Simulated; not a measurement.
# La2TiP3: from a guess to a relaxed structure, part 4 of 4

The task: take a trial cell of La2TiP3 to zero force and stress.

DFT PBE, scalar-relativistic, plane waves, PAW. The steps go on from the part before.

### 6 Relaxation repeated from the relaxed cell

input.yaml reads:

```yaml
crystal:
  lattice:
    - [6.9078617371, 0.0, 0.0]
    - [-3.4539308685, 5.9823837501, 0.0]
    - [0.0, 0.0, 4.1865112546]
  atoms:
    - { symbol: La, position: [0.6666666667, 0.3333333333, 0.0] }
    - { symbol: La, position: [0.3333333333, 0.6666666667, 0.0] }
    - { symbol: Ti, position: [0.0, 0.0, 0.0], spin: 2.69 }
    - { symbol: P, position: [0.5, 0.5, 0.5] }
    - { symbol: P, position: [0.5, 0.0, 0.5] }
    - { symbol: P, position: [0.0, 0.5, 0.5] }
basis:
  ecutwfc: 420
kpoints:
  mp_grid: { grid: [6, 6, 10] }
hamiltonian:
  xc: pbe
scf:
  occupations: { method: gaussian, width: 0.1 }
output:
  forces: true
  stress: true
  eigenvalues: true
  populations: true
  write_density: true
  write_potential: true
  elf: true
  volumetric_format: npy
magnetization:
  spin_polarized: true
relax:
  adjacent_minimum: "off"
  f_tol: 0.01
  max_steps: 80
  cell: { stress_tol: 0.05 }
```

Run with:

```console
dft run input.yaml --threads 1 --pin off --max-ram 2048MiB --backend cpu --events-out ev --progress --plain --runs-dir out
```

The log of the run:

```text
Warning: where an SCF of this run starts from atoms to list the orders of its open shells, Ti (site 2, from 0) starts with 2.00 μB on its 3d shell, in the place of the 2.69 μB that the deck gives it: its open shells can hold no more by Hund's first rule. To start from spheres of the given moment, type scf.initial_density.shell_occupations: []
Warning: RAYON_NUM_THREADS=1 ignored (pool sized by the plan → 1); use --threads N
La: projections on atomic orbitals take those of the free atom [Kr 4d10] 4f0 5s2 5p6 5d1 6s2, of charge +0.00 (hamiltonian.pseudopotentials.projection_atoms); the dataset's partial waves leave at most 1.9e-5 of an orbital's norm unspanned inside its sphere
[... 10 set-up lines as earlier in the session ...]
Crystal: 6 atoms, lattice volume = 173.010 Å³
Basis set: ecut = 420 eV, 3385 PW (Γ), exchange–correlation on 96×96×60 points (8 copies of the dense FFT grid, shifted against one another)
Bands: 32, of which v1, the nominal top of the filled ones, is band 25 counted from 1 (24 counted from 0)
[... 1 set-up line as earlier in the session ...]
Space group: P6/mmm (ITA 191), of the structure as read, at distance tolerance 5.6e-5 Å
Magnetic group: BNS 191.233 (UNI 1463), of the structure as read, at distance tolerance 5.6e-5 Å
k-points: 42 of 360
[... 7 set-up lines as earlier in the session ...]
Initial density: superposition of atomic densities (chi_scale 0.1, normalization cell, long waves kept (reshape's long-wave potential 0.01 eV rms))
Starting moments: Σ|m| = 2.69 μB on 1 of 6 sites
[... 2 set-up lines as earlier in the session ...]
SCF iter   1: F=—  HF=-17267.380651 eV  |F-HF|=—  |Δ(HF+E_count)|=         —  Δρ=7.03e-2 (↑7.03e-2 ↓2.06e-2)  dr2=4.79e1  dr2_m=1.50e0  M=1.003 μB ∫|m|=1.003 μB  β_m=0.30  ethr=3.10e-3  ⟨swp⟩=7.5  Hψ=13496  notcnv=0
Mixer restart at iter 1: flushing history
preconditioner: auto → Kerker (q_TF=auto, 2.211 Å⁻¹)  [metal: Δε(μ)=0.003 eV  Ē_g=4.912 eV  σ=0.100 eV  W_gap=0.01  n_scr=32 (ndim 8)  ℏωp=14.1 eV  f_vac=0.000  D(μ)=5.42/eV (n_scr^D=44)]
spin=Collinear: Kerker preconditioning applied to the charge; magnetization (m = ρ↑ − ρ↓) channel mixes plain (no charge-response kernel on spin).
SCF iter   2: F=—  HF=-17269.100328 eV  |F-HF|=—  |Δ(HF+E_count)|=    1.72e0  Δρ=1.92e-2 (↑1.92e-2 ↓1.61e-2)  dr2=9.40e0  dr2_m=4.44e-2  M=1.611 μB ∫|m|=1.728 μB  β_m=0.34  ethr=3.10e-3  ⟨swp⟩=11.0  Hψ=16633  notcnv=0  defer=178
SCF iter   3: F=—  HF=-17267.966107 eV  |F-HF|=—  |Δ(HF+E_count)|=    1.13e0  Δρ=1.51e-2 (↑1.51e-2 ↓1.12e-2)  dr2=3.82e0  dr2_m=4.77e-2  M=1.843 μB ∫|m|=1.939 μB  β_m=0.59  ethr=3.10e-3  ⟨swp⟩=6.2  Hψ=6209  notcnv=0  defer=145
SCF iter   4: F=—  HF=-17267.502408 eV  |F-HF|=—  |Δ(HF+E_count)|=   4.64e-1  Δρ=1.29e-2 (↑1.29e-2 ↓3.30e-3)  dr2=7.47e-1  dr2_m=5.80e-2  M=2.300 μB ∫|m|=2.439 μB  β_m=0.79  ethr=3.10e-3  ⟨swp⟩=5.9  Hψ=7835  notcnv=0  defer=128
SCF iter   5: F=—  HF=-17267.654075 eV  |F-HF|=—  |Δ(HF+E_count)|=   1.52e-1  Δρ=4.97e-3 (↑4.97e-3 ↓2.59e-3)  dr2=5.98e-2  dr2_m=1.71e-2  M=2.481 μB ∫|m|=2.669 μB  β_m=0.83  ethr=1.52e-3  ⟨swp⟩=5.3  Hψ=5459  notcnv=0  defer=128
SCF iter   6: F=—  HF=-17267.693007 eV  |F-HF|=—  |Δ(HF+E_count)|=         —  Δρ=3.63e-3 (↑3.63e-3 ↓1.46e-3)  dr2=2.84e-2  dr2_m=9.17e-3  M=2.718 μB ∫|m|=2.954 μB  β_m=0.83  ethr=1.22e-4  ⟨swp⟩=4.2  Hψ=6574  notcnv=0  defer=122
Mixer restart at iter 6: flushing history
SCF iter   7: F=—  HF=-17267.699731 eV  |F-HF|=—  |Δ(HF+E_count)|=   6.72e-3  Δρ=1.65e-3 (↑1.65e-3 ↓8.94e-4)  dr2=7.46e-3  dr2_m=9.10e-4  M=2.741 μB ∫|m|=3.010 μB  β_m=0.75  ethr=5.81e-5  ⟨swp⟩=4.6  Hψ=6350  notcnv=0  defer=122
SCF iter   8: F=—  HF=-17267.703067 eV  |F-HF|=—  |Δ(HF+E_count)|=   3.34e-3  Δρ=5.82e-4 (↑5.82e-4 ↓4.93e-4)  dr2=1.23e-3  dr2_m=3.13e-4  M=2.772 μB ∫|m|=3.054 μB  β_m=0.87  ethr=1.52e-5  ⟨swp⟩=3.2  Hψ=5858  notcnv=0  defer=116
SCF iter   9: F=—  HF=-17267.705392 eV  |F-HF|=—  |Δ(HF+E_count)|=   2.33e-3  Δρ=2.97e-4 (↑2.97e-4 ↓2.14e-4)  dr2=2.46e-4  dr2_m=4.90e-5  M=2.796 μB ∫|m|=3.103 μB  β_m=0.94  ethr=2.51e-6  ⟨swp⟩=3.3  Hψ=5466  notcnv=0  defer=114
SCF iter  10: F=—  HF=-17267.705810 eV  |F-HF|=—  |Δ(HF+E_count)|=   4.18e-4  Δρ=2.20e-4 (↑2.20e-4 ↓4.62e-5)  dr2=1.60e-4  dr2_m=2.25e-5  M=2.814 μB ∫|m|=3.136 μB  β_m=0.97  ethr=5.02e-7  ⟨swp⟩=3.0  Hψ=5230  notcnv=0  defer=113
SCF iter  11: F=—  HF=-17267.705847 eV  |F-HF|=—  |Δ(HF+E_count)|=   3.69e-5  Δρ=8.08e-5 (↑8.08e-5 ↓1.62e-5)  dr2=2.21e-5  dr2_m=2.75e-6  M=2.816 μB ∫|m|=3.142 μB  β_m=0.98  ethr=3.27e-7  ⟨swp⟩=2.3  Hψ=3248  notcnv=0  defer=113
SCF iter  12: F=—  HF=-17267.705840 eV  |F-HF|=—  |Δ(HF+E_count)|=   6.86e-6  Δρ=5.70e-5 (↑5.70e-5 ↓8.42e-6)  dr2=9.99e-6  dr2_m=1.29e-6  M=2.814 μB ∫|m|=3.142 μB  β_m=0.99  ethr=4.51e-8  ⟨swp⟩=2.9  Hψ=5129  notcnv=0  defer=113
SCF iter  13: F=—  HF=-17267.705841 eV  |F-HF|=—  |Δ(HF+E_count)|=   9.30e-7  Δρ=2.70e-5 (↑2.70e-5 ↓4.72e-6)  dr2=2.21e-6  dr2_m=3.12e-7  M=2.815 μB ∫|m|=3.142 μB  β_m=0.99  ethr=2.04e-8  ⟨swp⟩=1.8  Hψ=2958  notcnv=0  defer=113
SCF iter  14: F=—  HF=-17267.705841 eV  |F-HF|=—  |Δ(HF+E_count)|=   7.53e-8  Δρ=3.60e-6 (↑3.60e-6 ↓8.54e-7)  dr2=2.33e-8  dr2_m=5.31e-9  M=2.815 μB ∫|m|=3.142 μB  β_m=0.98  ethr=4.52e-9  ⟨swp⟩=2.6  Hψ=3433  notcnv=0  defer=113
iter 15 did not close the SCF: its close was put off until two iterations running show no level that it waits for move by more than its bar (scf_convergence_deferred on its scf_iter line)
SCF iter  15: F=-17267.705841 eV  HF=-17267.705841 eV  |F-HF|=4.87e-9  |Δ(HF+E_count)|=   2.65e-9  Δρ=1.23e-6 (↑1.23e-6 ↓4.47e-7)  dr2=7.65e-9  dr2_m=7.13e-10  M=2.815 μB ∫|m|=3.142 μB  β_m=0.99  ethr=4.76e-11  ⟨swp⟩=22.7  Hψ=27977  notcnv=0
iter 16 did not close the SCF: its close was put off until two iterations running show no level that it waits for move by more than its bar (scf_convergence_deferred on its scf_iter line)
SCF iter  16: F=-17267.705841 eV  HF=-17267.705841 eV  |F-HF|=2.67e-9  |Δ(HF+E_count)|=  9.68e-10  Δρ=9.14e-7 (↑9.14e-7 ↓2.12e-7)  dr2=3.45e-9  dr2_m=3.72e-10  M=2.815 μB ∫|m|=3.142 μB  β_m=0.99  ethr=1.56e-11  ⟨swp⟩=6.4  Hψ=15029  notcnv=0
iter 17 did not close the SCF: its close was put off until two iterations running show no level that it waits for move by more than its bar (scf_convergence_deferred on its scf_iter line)
SCF iter  17: F=-17267.705841 eV  HF=-17267.705841 eV  |F-HF|=5.78e-10  |Δ(HF+E_count)|=  3.24e-10  Δρ=4.23e-7 (↑4.23e-7 ↓8.80e-8)  dr2=7.23e-10  dr2_m=8.05e-11  M=2.815 μB ∫|m|=3.142 μB  β_m=1.00  ethr=7.04e-12  ⟨swp⟩=6.2  Hψ=13553  notcnv=0
SCF iter  18: F=-17267.705841 eV  HF=-17267.705841 eV  |F-HF|=1.71e-10  |Δ(HF+E_count)|=  5.09e-11  Δρ=2.05e-7 (↑2.05e-7 ↓3.62e-8)  dr2=1.86e-10  dr2_m=1.72e-11  M=2.815 μB ∫|m|=3.142 μB  ethr=1.48e-12  ⟨swp⟩=5.6  Hψ=13292  notcnv=0
the search or the solves at the SCF's close seem to have found levels that the self-consistency loop had missed (the run counts 1). By its estimate they hold under 1e-12 electrons; where the run keeps them, the occupations were computed again with them
SCF 1 converged in 18 iterations: F = -17267.705841 eV  dr2 = 1.86e-10
relax step   1: F+E_penalty+E_count = -17267.70584139 eV  Δ(F+E_penalty+E_count) = +0.000e0 eV  max|allowed force component| = 1.156e-17 eV/Å  Δτ_max = 0.0000 Å  P = +0.005 GPa  Ω = 173.010 Å³  (18 SCF iters, dr2 threshold 1.00e-7 eV, accepted)
[... 1 set-up line as earlier in the session ...]
Starting moments: Σ|m| = 2.69 μB on 1 of 6 sites; this step starts from the density that it was given
Initial wavefunctions: pseudopotential atomic-orbital guess (no wavefunctions were taken with the density)
iter 1 solved again at ethr=2.16e-6 eV; its pass at ethr=3.10e-3 eV (dr2=1.06e-3 eV) is discarded
SCF iter   1: F=—  HF=-17267.705840 eV  |F-HF|=—  |Δ(HF+E_count)|=         —  Δρ=8.00e-7 (↑8.00e-7 ↓7.61e-7)  dr2=1.03e-8  dr2_m=1.74e-10  M=2.815 μB ∫|m|=3.142 μB  β_m=0.65  ethr=2.16e-6  ⟨swp⟩=3.9  Hψ=21982  notcnv=0
eigensolver tolerance schedule: the retry pair's looser diagonalisation over-reported the residual by 102567.98 of it (diagonalisation noise at an unbounded share of the residual, at the tolerance the schedule requests for it); recorded, not acted on — ethr = c·dr2/N_el stays at c = 1.0e-1
preconditioner: auto → Kerker (q_TF=auto, 2.089 Å⁻¹)  [metal: Δε(μ)=0.006 eV  Ē_g=8.524 eV  σ=0.100 eV  W_gap=0.03  n_scr=26 (ndim 8)  ℏωp=17.2 eV  f_vac=0.000  D(μ)=8.63/eV (n_scr^D=70)]
spin=Collinear: Kerker preconditioning applied to the charge; magnetization (m = ρ↑ − ρ↓) channel mixes plain (no charge-response kernel on spin).
SCF iter   2: F=—  HF=-17267.705841 eV  |F-HF|=—  |Δ(HF+E_count)|=   1.56e-6  Δρ=5.35e-7 (↑5.28e-7 ↓5.35e-7)  dr2=4.16e-9  dr2_m=4.90e-11  M=2.815 μB ∫|m|=3.142 μB  β_m=0.35  ethr=2.11e-11  ⟨swp⟩=4.9  Hψ=8216  notcnv=0
SCF iter   3: F=—  HF=-17267.705841 eV  |F-HF|=—  |Δ(HF+E_count)|=  5.02e-10  Δρ=3.13e-7 (↑3.13e-7 ↓3.07e-7)  dr2=1.53e-9  dr2_m=1.95e-11  M=2.815 μB ∫|m|=3.142 μB  β_m=0.67  ethr=8.49e-12  ⟨swp⟩=1.5  Hψ=2834  notcnv=0
SCF iter   4: F=—  HF=-17267.705841 eV  |F-HF|=—  |Δ(HF+E_count)|=  1.89e-10  Δρ=1.44e-7 (↑1.44e-7 ↓1.20e-7)  dr2=2.66e-10  dr2_m=6.72e-12  M=2.815 μB ∫|m|=3.142 μB  β_m=0.55  ethr=3.12e-12  ⟨swp⟩=2.1  Hψ=3388  notcnv=0
SCF iter   5: F=—  HF=-17267.705841 eV  |F-HF|=—  |Δ(HF+E_count)|=  1.09e-11  Δρ=1.25e-7 (↑1.25e-7 ↓1.10e-7)  dr2=2.33e-10  dr2_m=4.23e-12  M=2.815 μB ∫|m|=3.142 μB  β_m=0.77  ethr=1.00e-12  ⟨swp⟩=1.2  Hψ=2716  notcnv=0
SCF iter   6: F=—  HF=-17267.705841 eV  |F-HF|=—  |Δ(HF+E_count)|=  1.46e-11  Δρ=9.31e-8 (↑9.31e-8 ↓8.43e-8)  dr2=1.33e-10  dr2_m=2.26e-12  M=2.815 μB ∫|m|=3.142 μB  β_m=0.86  ethr=1.00e-12  ⟨swp⟩=1.0  Hψ=2690  notcnv=0
SCF iter   7: F=—  HF=-17267.705841 eV  |F-HF|=—  |Δ(HF+E_count)|=    0.00e0  Δρ=7.45e-8 (↑7.45e-8 ↓6.89e-8)  dr2=8.58e-11  dr2_m=1.46e-12  M=2.815 μB ∫|m|=3.142 μB  β_m=0.93  ethr=1.00e-12  ⟨swp⟩=1.1  Hψ=2696  notcnv=0
SCF iter   8: F=—  HF=-17267.705841 eV  |F-HF|=—  |Δ(HF+E_count)|=    0.00e0  Δρ=6.05e-8 (↑6.05e-8 ↓5.65e-8)  dr2=5.72e-11  dr2_m=9.81e-13  M=2.815 μB ∫|m|=3.142 μB  β_m=0.70  ethr=1.00e-12  ⟨swp⟩=1.1  Hψ=2707  notcnv=0
SCF iter   9: F=-17267.705841 eV  HF=-17267.705841 eV  |F-HF|=7.28e-12  |Δ(HF+E_count)|=  3.64e-12  Δρ=7.78e-8 (↑7.78e-8 ↓2.81e-8)  dr2=2.00e-11  dr2_m=2.65e-12  M=2.815 μB ∫|m|=3.142 μB  ethr=1.00e-12  ⟨swp⟩=7.6  Hψ=13618  notcnv=0
SCF 2 converged in 9 iterations: F = -17267.705841 eV  dr2 = 2.00e-11
relax step   2: F+E_penalty+E_count = -17267.70584139 eV  Δ(F+E_penalty+E_count) = -1.564e-10 eV  max|allowed force component| = 1.137e-17 eV/Å  Δτ_max = 0.0000 Å  P = +0.005 GPa  Ω = 173.010 Å³  stress off target by 9.07e-3 GPa  SCF on the basis re-selected at this cell (its energy is not comparable with the rows above)  (9 SCF iters)
basis re-selected at this cell: Δ(F+E_penalty+E_count) = -1.564e-10 eV, ΔP = +0.000 GPa vs the last step (what re-selecting the basis moved, of the pressure what is left beyond the Pulay correction that the steps carried, after the strain that the cell walked since its last selection, with what the two solves' SCF thresholds leave and, on support functions, any second-order correction that the steps lacked; it is no measure of the basis error at this ecutwfc). This SCF's stress stands 9.07e-3 GPa from its target on what of the cell is left free (relax.cell.stress_tol is 5.00e-2 GPa) and its largest allowed force component is 1.14e-17 eV/Å (relax.f_tol is 1.00e-2 eV/Å): within both
SCF converged after 9 iterations
Magnetization: 2.8146 μB (25.9073 up, 23.0927 down)
Absolute magnetization: 3.1422 μB (∫|ρ↑−ρ↓|, with the PAW one-centre terms)
Spin contamination: 0.1587 ħ² per cell (⟨S²⟩ above its minimum at these occupations)
Per-site moments (μB) at R_I (Å): [(0.028836644495765503, 1.1925649142711447), (0.028836644495765576, 1.1925649142711447), (2.448954348653231, 1.645155531285626), (-0.031056469223111262, 1.1925649142711452), (-0.031056469223111047, 1.1925649142711447), (-0.031056469223110932, 1.1925649142711447)]
Free energy (F): -17267.705841 eV
Harris-Foulkes:  -17267.705841 eV  (|F-HF|=7.28e-12)
Internal energy: -17267.662710 eV  (E = F + TS)
E sigma→0 (E₀):  -17267.684276 eV
Entropy (-TS):   -0.043132 eV (-7.189 meV/atom)
Fermi energy:    7.466914 eV
--- Per-component energies (eV) ---
  E_band       = -341.741572
  E_kinetic    = 861.602792
  E_local      = -2236.491260  (includes V_loc(G=0)·N_el)
  E_nonlocal   = 308.303330
  E_hartree    = 821.487507
  E_xc         = -556.066448
  E_vxc        = -593.179497  (∫ρ·V_xc dr)
  E_paw        = -13591.741840  (= ΣΔE_a)
  E_vpaw       = -324.952276  (= ΣTr[D̂ρ^β])
  E_aug_tail   = 0.000140  (compensation charges beyond the density's cutoff)
  E_ewald      = -2874.756931
  E_smearing   = -0.043132  (= −TS)
  E_closure    = -0.000000  (closes the sum)
  Σ components = -17267.705841   (vs F -17267.705841, Δ=0.00e0)
--- Forces (eV/Å), atoms counted from 1 ---
  atom   1  La    -0.00000000     0.00000000     0.00000000
  atom   2  La     0.00000000     0.00000000    -0.00000000
  atom   3  Ti     0.00000000    -0.00000000     0.00000000
  atom   4  P      0.00000000     0.00000000     0.00000000
  atom   5  P      0.00000000     0.00000000     0.00000000
  atom   6  P      0.00000000     0.00000000    -0.00000000
  max |Σ_I F_I| component: 1.16e-18 eV/Å
--- Stress (GPa, compression-positive) ---
        0.009072      -0.000000       0.000000
       -0.000000       0.009072       0.000000
        0.000000       0.000000      -0.003637
  P = ⅓ Tr σ = 0.0048 GPa (0.048 kbar)
--- Band table (eV; the first three rows and the last of 84) ---
  k-point 0 ↑: bands = ["-50.5802", "-26.9731", "-26.8284", "-26.8284", "-24.0656", "-24.0059", "-8.3065", "-8.3065", "-7.8346", "-7.8004", "-7.8004", "-7.6844", "-2.4673", "-0.5755", "-0.5755", "3.5464", "4.9485", "4.9485", "5.5530", "5.6002", "5.6002", "6.5915", "7.3101", "7.3101", "7.3795", "7.7635", "7.7635", "7.8519", "7.8519", "8.1765", "8.8336", "9.6609"]
  k-point 1 ↑: bands = ["-50.5801", "-26.9737", "-26.8284", "-26.8284", "-24.0630", "-24.0037", "-8.2900", "-8.2900", "-7.9166", "-7.7943", "-7.7943", "-7.7322", "-2.3136", "-0.6621", "-0.6621", "3.7393", "4.9373", "4.9373", "5.5534", "5.6531", "5.6531", "6.5541", "7.3061", "7.3221", "7.3221", "7.6126", "7.6126", "7.8280", "7.8280", "8.2196", "8.9458", "9.7822"]
  k-point 2 ↑: bands = ["-50.5801", "-26.9750", "-26.8283", "-26.8283", "-24.0562", "-23.9979", "-8.2460", "-8.2460", "-8.1163", "-7.8538", "-7.7783", "-7.7783", "-1.9124", "-0.8806", "-0.8806", "4.2745", "4.8867", "4.8867", "5.3434", "5.7863", "5.7863", "6.6173", "7.2635", "7.3547", "7.3547", "7.3560", "7.3560", "7.7999", "7.7999", "8.3419", "9.2566", "10.0671"]
  k-point 41 ↓: bands = ["-48.7186", "-25.2505", "-24.8953", "-24.8953", "-23.9908", "-23.9908", "-8.3478", "-8.3478", "-8.1367", "-7.9060", "-7.9060", "-7.6635", "-1.4949", "-1.1249", "-1.1249", "5.2648", "5.2648", "5.4886", "5.6424", "5.6424", "6.0291", "6.1715", "7.2675", "7.2675", "7.6034", "8.9595", "8.9595", "8.9733", "8.9733", "9.9618", "9.9618", "10.0171"]
--- Relaxed structure (1 steps of the walk, 1 accepted, 1 SCFs on fresh bases) ---
  F+E_penalty+E_count = -17267.70584139 eV   max|allowed force component| = 1.137e-17 eV/Å   (the final SCF, on the basis selected at the relaxed cell)
  cell:  # Å, volume = 173.0096 Å³
    - [6.907861737065878, -2.8867658635556344e-11, 0.0]
    - [-3.4539308685079395, 5.982383750143985, 0.0]
    - [0.0, 0.0, 4.1865112546]
  atoms:
    - { symbol: La, position: [0.6666666666666669, 0.33333333333333337, 0.0] }
    - { symbol: La, position: [0.3333333333333334, 0.6666666666666669, 0.0] }
    - { symbol: Ti, position: [0.0, 0.0, 0.0] }
    - { symbol: P, position: [0.5, 0.5, 0.5000000000000001] }
    - { symbol: P, position: [0.5, 0.0, 0.5000000000000001] }
    - { symbol: P, position: [5.551115123125783e-17, 0.5, 0.5000000000000001] }
--- Löwdin populations: 6 sites ---
  site symbol       q [e]    m [muB]
     0     La     11.0104     0.1186
     1     La     11.0104     0.1186
     2     Ti     11.2750     2.6718
     3      P      5.1705    -0.0501
     4      P      5.1705    -0.0501
     5      P      5.1705    -0.0501
  spilling = 0.003929 (of n_electrons = 49.000000)
```

Run time: 2.4 min. Hardware: 1 thread of Arm Neoverse V1, shared host; peak memory 0.71 GiB.

Step by step:

| step | E - E(step 1) (eV/cell) | largest force component (eV/Å) | pressure (GPa) | volume (Å³) |
| --- | --- | --- | --- | --- |
| 1 | 0.0000 | 0.0000 | 0.00 | 173.01 |
| 2 | 0.0000 | 0.0000 | 0.00 | 173.01 |

Step 1 is the start. Step 2 repeats the geometry before it on a plane-wave basis chosen anew for that cell, so its energy need not be comparable with the rows above.

|  | before | after | change |
| --- | --- | --- | --- |
| a (Å) | 6.908 | 6.908 | 0.0 % |
| b (Å) | 6.908 | 6.908 | 0.0 % |
| c (Å) | 4.187 | 4.187 | 0.0 % |
| volume (Å³/atom) | 28.83 | 28.83 | 0.0 % |
| shortest distance (Å) | 2.891 | 2.891 | 0.0 % |
| space group (0.01 Å) | P6/mmm | P6/mmm | same |

The run keeps the 24 symmetry operations of the start, so it could not have lowered the symmetry.

By site:

```tsv
atom	moment in the atom's sphere (μB)	Löwdin electrons
La1	0.03	11.01
La2	0.03	11.01
Ti3	2.45	11.28
P4	-0.03	5.17
P5	-0.03	5.17
P6	-0.03	5.17
```

The Löwdin counts miss 0.19 of the 49 electrons, which the atomic orbitals do not span, so they are no charges.

Density in a lattice plane of the grid's cell (edges 6.91 and 6.91 Å, at 0.000 of the third edge), which holds La and Ti.

Ten even steps from ' ' (0.05 e/Å³) to '@' (10.33 e/Å³):
```
##==..                                    ..++##
::                                        ..::--
                                                
                  ......                        
              ..........                        
            ............                        
          ............                          
          ..........                            
          ........                              
                                                
                                ........        
                              ..........        
                            ............        
                          ............          
                          ..........            
                          ......                
                                                
::--::..                                        
####++..                                    ..==
@@%%==                                      ==%%
```
Columns run along the first of these edges and rows up along the second, over one cell in 24 and 20 even steps from the bottom left corner. Atoms in the plane (fractional): La at (0.67, 0.33), La at (0.33, 0.67), Ti at (0.00, 0.00).

ELF in the same plane.

Values, 12 rows by 12 columns:
```
0.69 0.40 0.26 0.15 0.07 0.08 0.08 0.07 0.15 0.26 0.40 0.70
0.27 0.26 0.12 0.13 0.58 0.70 0.58 0.12 0.12 0.26 0.27 0.40
0.30 0.15 0.13 0.82 0.68 0.71 0.83 0.13 0.15 0.30 0.26 0.26
0.17 0.07 0.58 0.68 0.01 0.68 0.56 0.07 0.16 0.15 0.12 0.15
0.12 0.08 0.70 0.71 0.68 0.67 0.10 0.11 0.07 0.13 0.12 0.07
0.10 0.08 0.58 0.83 0.56 0.10 0.10 0.10 0.56 0.83 0.58 0.08
0.12 0.07 0.12 0.13 0.07 0.11 0.10 0.67 0.68 0.71 0.70 0.08
0.17 0.15 0.12 0.15 0.16 0.07 0.56 0.68 0.01 0.68 0.58 0.07
0.30 0.26 0.26 0.30 0.15 0.13 0.83 0.71 0.68 0.82 0.13 0.15
0.27 0.40 0.27 0.26 0.12 0.12 0.58 0.70 0.58 0.13 0.12 0.26
0.69 0.70 0.40 0.26 0.15 0.07 0.08 0.08 0.07 0.15 0.26 0.40
0.00 0.69 0.27 0.30 0.17 0.12 0.10 0.12 0.17 0.30 0.27 0.69
```
Columns run along the first of these edges and rows up along the second, over one cell in 12 and 12 even steps from the bottom left corner. Atoms in the plane (fractional): La at (0.67, 0.33), La at (0.33, 0.67), Ti at (0.00, 0.00).

Both are smooth fields of the valence electrons: close to the nuclei they are not physical.

Spin density (up less down) in a lattice plane of the grid's cell (edges 6.91 and 6.91 Å, at 0.000 of the third edge), which holds La and Ti.

Ten even steps from ' ' (0.00 e/Å³) to '@' (1.79 e/Å³):
```
**==::                                    ::==**
--..                                      ::----
                                          ......
                                                
                                                
                                                
                                                
                                                
                                                
                                                
                                                
                                                
                                                
                                                
                                                
                                                
  ......                                        
------::                                      ..
****==::                                    ::==
@@##==..                                  ..==##
```
Columns run along the first of these edges and rows up along the second, over one cell in 24 and 20 even steps from the bottom left corner. Atoms in the plane (fractional): La at (0.67, 0.33), La at (0.33, 0.67), Ti at (0.00, 0.00).

The highest ELF values outside the cores: 0.88 beside P, off the lines to its neighbours, 0.9 Å from P.

### 7 What came out

The summary covers parts 1 to 4. Changes of volume or cell count from the first structure of part 1.

| quantity | value |
| --- | --- |
| symmetry at the end (tolerance 0.05 Å) | space group P6/mmm (No. 191) |
| conventional cell | a = 6.908 Å, b = 6.908 Å, c = 4.187 Å, α = 90.00°, β = 90.00°, γ = 120.00° |
| volume | 28.83 Å³/atom |
| energy over the elements, black P | -0.13 eV/atom |
| gap on the mesh | none (metal) |
| total moment | 2.81 μB/cell |

**Reading.** The space group P6/mmm (No. 191) is kept, and the volume per atom grows by 42.5 % from the first guess. A negative formation energy is needed for stability but isn't enough; other structures and compounds were not set against it here. No finished test with a distortion of lower symmetry is shown, so the end may be a saddle point. Spin-orbit coupling is left out for La. Other magnetic orders were not searched.
